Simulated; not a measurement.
# Ti2Rh (I4/mmm): further runs

Runs on Ti2Rh. Level: PBEsol. Tasks: band structure.

Everything below comes from runs of the program. Logs are shortened: lines on timing, memory, paths and dates and some standing lists are left out, and cuts for length are marked.

## (1) The crystal as given

The structure is tetragonal, space group I4/mmm (No. 139). Conventional cell: a = 3.052 Å, b = 3.052 Å, c = 9.816 Å, α = 90.00°, β = 90.00°, γ = 90.00°. Rh (site symmetry 4/mmm) has 8 Ti at 2.68 Å and 4 Rh at 3.05 Å as nearest neighbours. Around Ti (site symmetry 4mm) lie 4 Rh at 2.68 Å and 8 Ti at 2.77 to 3.05 Å.

The cell comes from a database or a generator and needn't be the stable form of this composition.

## (2) Band structure, PBEsol

Input file input.yaml:

```yaml
crystal:
  lattice:
    - [-1.52599509, 1.52599509, 4.9079679]
    - [1.52599509, -1.52599509, 4.9079679]
    - [1.52599509, 1.52599509, -4.9079679]
  atoms:
    - { symbol: Rh, position: [0.0, 0.0, 0.0] }
    - { symbol: Ti, position: [0.33842106, 0.33842106, 0.0] }
    - { symbol: Ti, position: [0.66157894, 0.66157894, 0.0] }
kpoints:
  mp_grid: { grid: [12, 12, 12] }
  band_path:
    path:
      - [0.0, 0.0, 0.0]
      - [0.0, 0.0, 0.5]
      - [-0.0483362384, 0.0483362384, 0.5]
      - [-0.2741681192, 0.2741681192, 0.2741681192]
      - [0.0, 0.0, 0.0]
      - [0.5, 0.5, -0.5]
      - [0.2741681192, 0.7258318808, -0.2741681192]
      - [0.0, 0.5, 0.0]
    npoints: 6
scf:
  occupations: { method: fermi_dirac, width: 0.05 }
hamiltonian:
  xc: pbesol
  pseudopotentials: { kind: all_electron, datasets: crystal }
output:
  forces: true
  stress: true
  eigenvalues: true
```

Potentials or basis: all-electron PAW datasets made for the crystal.

Run with:

```
> dft run input.yaml --threads 2 --pin off --max-ram 8192MiB --backend cpu --events-out ev --progress --plain --runs-dir out
```

Standard output:

```text
Warning: RAYON_NUM_THREADS=2 ignored (pool sized by the plan → 2); use --threads N
basis.fft_grid_basis auto: the FFT boxes are laid along the combinations [[1, 0, 1], [0, 1, 1], [0, 0, 1]] of the cell's own vectors, 3.052, 3.052 and 5.361 Å long. The dense box has 18×18×32 points. Along the cell's own vectors, as sized, it would have 32×32×32, 3.16 times as many. Of the 16 symmetry operations that the crystal satisfies within crystal.symmetry.tolerance (time reversal apart; of a slab, those that keep its plane) the dense box along the cell's own vectors carries 16, and the one as laid loses 12 of those. basis.fft_grid_basis: typed keeps the cell's own vectors: state it where this run's energies or levels are differenced outside the engine with another run's, or held beside a run that keeps those vectors.
hamiltonian.pseudopotentials.datasets: crystal makes datasets for this crystal and solves the spheres of its atoms anew in each pass: cutoff 320.0 eV, the density's 1280.0 eV; for an error of 0.50 meV an atom under PBE, 1.5 meV for the cell; an energy difference from a run of another recipe may be off by several times the error for the cell, under r2SCAN by more, where some 0.1 meV an atom stays at smaller errors; Ti in spheres of 1.302 Å, 4 of its electrons in bands, 8 on its site; Rh in spheres of 1.371 Å, 9 of its electrons in bands, 8 on its site; only band paths and densities of states list, in semicore columns, the levels of the semicore shells that are solved separately: 3s of Ti, 3p of Ti, 4s of Rh, 4p of Rh
band count auto-derived: 19 (N_el = 17.0; filled up to band 9; 13 by the electrons, moments and atoms)
Engine: dft, aarch64-unknown-linux-gnu
Pseudopotentials: kind: all_electron
Pseudopotential: Rh, paw, valence charge 17, recommended cutoff 320 eV (normal), crystal/all_electron/pbesol/scalar/gaussian/Rh, Koelling and Harmon's equation, gaussian nucleus
Pseudopotential: Ti, paw, valence charge 12, recommended cutoff 320 eV (normal), crystal/all_electron/pbesol/scalar/gaussian/Ti, Koelling and Harmon's equation, gaussian nucleus
Functional definition: PBEsol
  exchange = pbesol_x
  correlation = pbesol_c
Crystal: 3 atoms, lattice volume = 45.716 Å³
Basis set: ecut = 320 eV, 603 PW (Γ), FFT grids on a1+a3, a2+a3, a3, exchange–correlation on 36×36×64 points (8 copies of the dense FFT grid, shifted against one another)
Bands: 19, of which v1, the nominal top of the filled ones, is band 9 counted from 1 (8 counted from 0)
Symmetry: 16 space group operations
Space group: I4/mmm (ITA 139), of the structure as read, at distance tolerance 3.6e-5 Å
k-points: 163 of 1728
Non-local potential: Rh, projectors of the file, l = 0: 1, l = 1: 1, l = 2: 2
Non-local potential: Ti, projectors of the file, l = 0: 1, l = 1: 1, l = 2: 2
PAW form: soft (Blöchl's): semilocal exchange-correlation on the pseudo side does not see the compensation charge
PAW one-centre angular grid: Rh, 590 points (default); XC on its mesh's 1877 points in the sphere
PAW one-centre angular grid: Ti, 590 points (default); XC on its mesh's 1933 points in the sphere
Initial density: superposition of atomic densities (neutral atoms: chi_scale 0, normalization atom)
Initial wavefunctions: pseudopotential atomic-orbital guess
Functional: x = pbesol(κ = 0.804, μ = 0.12345679012345678), c = pbesol(β = 0.046)
iter 1 solved again at ethr=1.00e-1 eV; its pass at ethr=1.00e-1 eV (dr2=2.02e1 eV) is discarded
SCF iter   1: F=—  HF=-176542.707136 eV  |F-HF|=—  |Δ(HF+E_count)|=         —  Δρ=1.67e-1  dr2=1.99e1  ethr=1.00e-1  ⟨swp⟩=2.0  Hψ=18052  notcnv=1
preconditioner: auto → Kerker (q_TF=auto, 2.314 Å⁻¹)  [metal: Δε(μ)=0.024 eV  Ē_g=5.925 eV  σ=0.050 eV  W_gap=0.12  n_scr=10 (ndim 8)  ℏωp=22.6 eV  f_vac=0.000  D(μ)=0.96/eV (n_scr^D=2)]
SCF iter   2: F=—  HF=-176540.898855 eV  |F-HF|=—  |Δ(HF+E_count)|=    1.81e0  Δρ=8.46e-2  dr2=5.12e0  ethr=1.00e-1  ⟨swp⟩=2.9  Hψ=6336  notcnv=0  defer=21
iter 3 solved again at ethr=2.28e-3 eV; its pass at ethr=3.01e-2 eV (dr2=3.88e-1 eV) is discarded
SCF iter   3: F=—  HF=-176540.328367 eV  |F-HF|=—  |Δ(HF+E_count)|=   5.70e-1  Δρ=2.72e-2  dr2=3.96e-1  ethr=2.28e-3  ⟨swp⟩=2.2  Hψ=12554  notcnv=0  defer=4
SCF iter   4: F=—  HF=-176540.202715 eV  |F-HF|=—  |Δ(HF+E_count)|=   1.26e-1  Δρ=9.69e-3  dr2=4.83e-2  ethr=2.28e-3  ⟨swp⟩=3.3  Hψ=7281  notcnv=0  defer=2
SCF iter   5: F=—  HF=-176540.213129 eV  |F-HF|=—  |Δ(HF+E_count)|=   1.04e-2  Δρ=4.05e-3  dr2=1.08e-2  ethr=2.84e-4  ⟨swp⟩=3.2  Hψ=8699  notcnv=0  defer=30
SCF iter   6: F=—  HF=-176540.213600 eV  |F-HF|=—  |Δ(HF+E_count)|=   4.71e-4  Δρ=1.66e-3  dr2=1.97e-3  ethr=6.33e-5  ⟨swp⟩=2.4  Hψ=4748  notcnv=0  defer=25
SCF iter   7: F=—  HF=-176540.213360 eV  |F-HF|=—  |Δ(HF+E_count)|=   2.39e-4  Δρ=5.62e-4  dr2=1.44e-4  ethr=1.16e-5  ⟨swp⟩=2.1  Hψ=6810  notcnv=0  defer=10
SCF iter   8: F=—  HF=-176540.213365 eV  |F-HF|=—  |Δ(HF+E_count)|=   4.95e-6  Δρ=3.42e-4  dr2=7.97e-5  ethr=8.49e-7  ⟨swp⟩=2.1  Hψ=4581  notcnv=0  defer=3
SCF iter   9: F=—  HF=-176540.213355 eV  |F-HF|=—  |Δ(HF+E_count)|=   1.03e-5  Δρ=5.76e-5  dr2=2.70e-6  ethr=4.69e-7  ⟨swp⟩=2.0  Hψ=4553  notcnv=0  defer=3
SCF iter  10: F=—  HF=-176540.213355 eV  |F-HF|=—  |Δ(HF+E_count)|=   8.93e-8  Δρ=1.81e-5  dr2=2.36e-7  ethr=1.59e-8  ⟨swp⟩=2.2  Hψ=4591  notcnv=0  defer=3
SCF iter  11: F=-176540.213355 eV  HF=-176540.213355 eV  |F-HF|=4.07e-9  |Δ(HF+E_count)|=   1.48e-8  Δρ=2.98e-6  dr2=4.48e-9  ethr=1.39e-9  ⟨swp⟩=2.4  Hψ=4616  notcnv=0  defer=3
SCF 1 converged in 11 iterations: F = -176540.213357 eV  dr2 = 4.48e-9
  Residual-converged pass: ⟨swp⟩=4.0  Hψ=6336  notcnv=0  max |occ|·‖R‖ = 6.5e-6 eV (tolerance 6.5e-6 eV)  dr2=4.97e-9  dr2_onsite=1.85e-9  max |Δocc| = 1.1e-9
NSCF: frozen V_eff on 43 k-points
SCF converged after 11 iterations
Free energy (F): -176540.213357 eV
Harris-Foulkes:  -176540.213357 eV  (|F-HF|=4.07e-9)
Internal energy: -176540.201810 eV  (E = F + TS)
E sigma→0 (E₀):  -176540.207583 eV
Entropy (-TS):   -0.011546 eV (-3.849 meV/atom)
Past the cutoff: the bands carry plane waves up to 1.75 times it, of which those up to 1.5 times it add -0.000164 eV an atom, each by itself; the spheres take 0.000062 eV an atom off the energy for waves past 1.75 times it
By the cutoff:   a pressure is off by up to 0.006 GPa (1.2 times the spheres' own share and the shells' term, over an atom's volume, and 0.004 GPa: a bound that held against runs at twice the plane waves)
Past the cutoffs: a stress includes 0.0043 GPa for waves and charges beyond them, in addition to the slope of what the spheres take
In the spheres:  the bands' charges fall short by 2.4e-6 e at most (sound up to 1e-3), those of shells solved beside the bands by 8.0e-7 e (sound up to 5e-4)
Fermi energy:    17.840152 eV
--- Per-component energies (eV) ---
  E_band       = 257.690654
  E_kinetic    = 253.878083
  E_local      = -2209.110341  (includes V_loc(G=0)·N_el)
  E_nonlocal   = 182.673386
  E_hartree    = 1234.804909
  E_xc         = -214.773193
  E_vxc        = -207.875061  (∫ρ·V_xc dr)
  E_paw        = -179132.936196  (= ΣΔE_a)
  E_vpaw       = -8321.560542  (= ΣTr[D̂ρ^β])
  E_ewald      = -4744.815263
  E_smearing   = -0.011546  (= −TS)
  E_closure    = 8090.076805  (closes the sum)
  Σ components = -176540.213357   (vs F -176540.213357, Δ=0.00e0)
  The terms above E_closure are by the made datasets' own strengths, without shells solved beside the bands.
--- Forces (eV/Å), atoms counted from 1 ---
  atom   1  Rh    -0.00000000     0.00000000    -0.00000000
  atom   2  Ti    -0.00000000    -0.00000000     0.01108137
  atom   3  Ti    -0.00000000    -0.00000000    -0.01108137
  max |Σ_I F_I| component: 1.04e-17 eV/Å
--- Stress (GPa, compression-positive) ---
       -4.035274       0.000000       0.000000
        0.000000      -4.035274       0.000000
        0.000000       0.000000      -4.697450
  P = ⅓ Tr σ = -4.2560 GPa (-42.560 kbar)
  It holds what live shells' own plane waves past their cutoff add
--- Band table (eV; the first three rows and the last of 163) ---
  k-point 0: bands = ["10.9264", "13.3979", "13.4549", "15.3454", "15.5834", "15.5834", "16.0870", "16.3194", "19.2869", "19.2869", "19.3892", "19.4908", "19.9383", "19.9383", "20.1562", "20.8873", "20.9291"]
  k-point 1: bands = ["11.2066", "13.5246", "13.6037", "15.1115", "15.3474", "15.9102", "15.9593", "16.5652", "18.7977", "18.9638", "19.3073", "19.3761", "19.6269", "20.0161", "20.2951", "20.9963", "21.7927"]
  k-point 2: bands = ["11.9820", "13.9016", "14.0070", "14.8058", "14.9868", "15.4132", "16.5081", "16.8949", "17.9114", "18.7797", "19.3405", "19.4580", "19.5552", "19.9570", "20.2137", "20.8401", "23.2096"]
  k-point 162: bands = ["12.1466", "13.1882", "13.2159", "13.4924", "15.5172", "15.5172", "16.1423", "17.3519", "18.4545", "18.5683", "18.5683", "18.9509", "19.7156", "20.8225", "21.2974", "21.3826", "21.3826"]
```

It took 18 s on 2 threads of Arm Neoverse V2, shared host; peak memory 0.86 GiB.

Results:

- Free energy: -176540.2134 eV
- Pressure: -4.3 GPa
- Largest force: 0.011 eV/Å
- Band gap along the path: none (metal or under the smearing width)

Forces on the atoms (eV/Å):
```
Rh   0.000  0.000  0.000
Ti   0.000  0.000  0.011
Ti   0.000  0.000 -0.011
```

Stress tensor (GPa, compression positive):
```
-4.04  0.00  0.00
 0.00 -4.04  0.00
 0.00  0.00 -4.70
```

Levels at the corners of the path, in eV from the Fermi level:
| point | band 5 | band 6 | band 7 | band 8 | band 9 | band 10 | band 11 | band 12 |
| --- | --- | --- | --- | --- | --- | --- | --- | --- |
| Γ | -2.26 | -2.26 | -1.75 | -1.52 | 1.45 | 1.45 | 1.55 | 1.65 |
| X | -1.79 | -1.40 | -0.57 | -0.53 | -0.44 | 0.21 | 1.52 | 2.50 |
| Y | -1.76 | -1.51 | -0.67 | -0.62 | -0.58 | 0.25 | 1.47 | 2.42 |
| S | -2.65 | -2.38 | -0.68 | -0.24 | 0.55 | 0.56 | 0.85 | 1.30 |
| Γ | -2.26 | -2.26 | -1.75 | -1.52 | 1.45 | 1.45 | 1.55 | 1.65 |
| Z | -2.32 | -2.32 | -1.70 | -0.49 | 0.61 | 0.73 | 0.73 | 1.11 |
| S1 | -2.65 | -2.38 | -0.68 | -0.24 | 0.55 | 0.56 | 0.85 | 1.30 |
| N | -2.80 | -2.58 | -0.50 | -0.34 | 0.54 | 0.59 | 0.93 | 1.23 |

## (3) Band structure, PBEsol

Edit input.yaml of step 2 so:

```diff
@@ -26,3 +26,6 @@
   xc: pbesol
-  pseudopotentials: { kind: all_electron, datasets: crystal }
+  pseudopotentials:
+    kind: all_electron
+    lapw: { basis_error: 0.002 }
+    dirac_shells: { Rh: ["3p", "3d"], Ti: ["2p"] }
 output:
```

Potentials or basis: all-electron LAPW, inner shells corrected to Dirac's equation.

Run with:

```
> dft run input.yaml --threads 2 --pin off --max-ram 8192MiB --backend cpu --events-out ev --progress --plain --runs-dir out
```

Wall time 27 s (2 threads of Arm Neoverse V2, shared host); peak memory 0.72 GiB.

Results (log left out):

```
Free energy             : -176564.8514 eV
Pressure                : -4.2 GPa
Largest force           : 0.011 eV/Å
Band gap along the path : none (metal or under the smearing width)
```

Forces in eV/Å, atoms in the order of the input:
```
Rh   0.000  0.000  0.000
Ti   0.000  0.000  0.011
Ti   0.000  0.000 -0.011
```

Stress tensor (GPa, compression positive):
```
-4.03  0.00  0.00
 0.00 -4.03  0.00
 0.00  0.00 -4.69
```

Levels at the corners of the path, in eV from the Fermi level:
```
point  band 21  band 22  band 23  band 24  band 25  band 26  band 27  band 28  band 29  band 30
    Γ    -2.49    -2.26    -2.26    -1.75    -1.52     1.45     1.45     1.55     1.65     2.10
    X    -3.64    -1.79    -1.40    -0.57    -0.53    -0.43     0.21     1.52     2.50     3.12
    Y    -3.61    -1.76    -1.51    -0.67    -0.62    -0.58     0.25     1.47     2.42     3.09
    S    -2.95    -2.65    -2.38    -0.68    -0.24     0.55     0.56     0.85     1.30     1.58
    Γ    -2.49    -2.26    -2.26    -1.75    -1.52     1.45     1.45     1.55     1.65     2.10
    Z    -4.35    -2.32    -2.32    -1.70    -0.49     0.61     0.73     0.73     1.11     1.88
   S1    -2.95    -2.65    -2.38    -0.68    -0.24     0.55     0.56     0.85     1.30     1.58
    N    -2.95    -2.80    -2.58    -0.50    -0.34     0.54     0.59     0.93     1.23     1.59
```
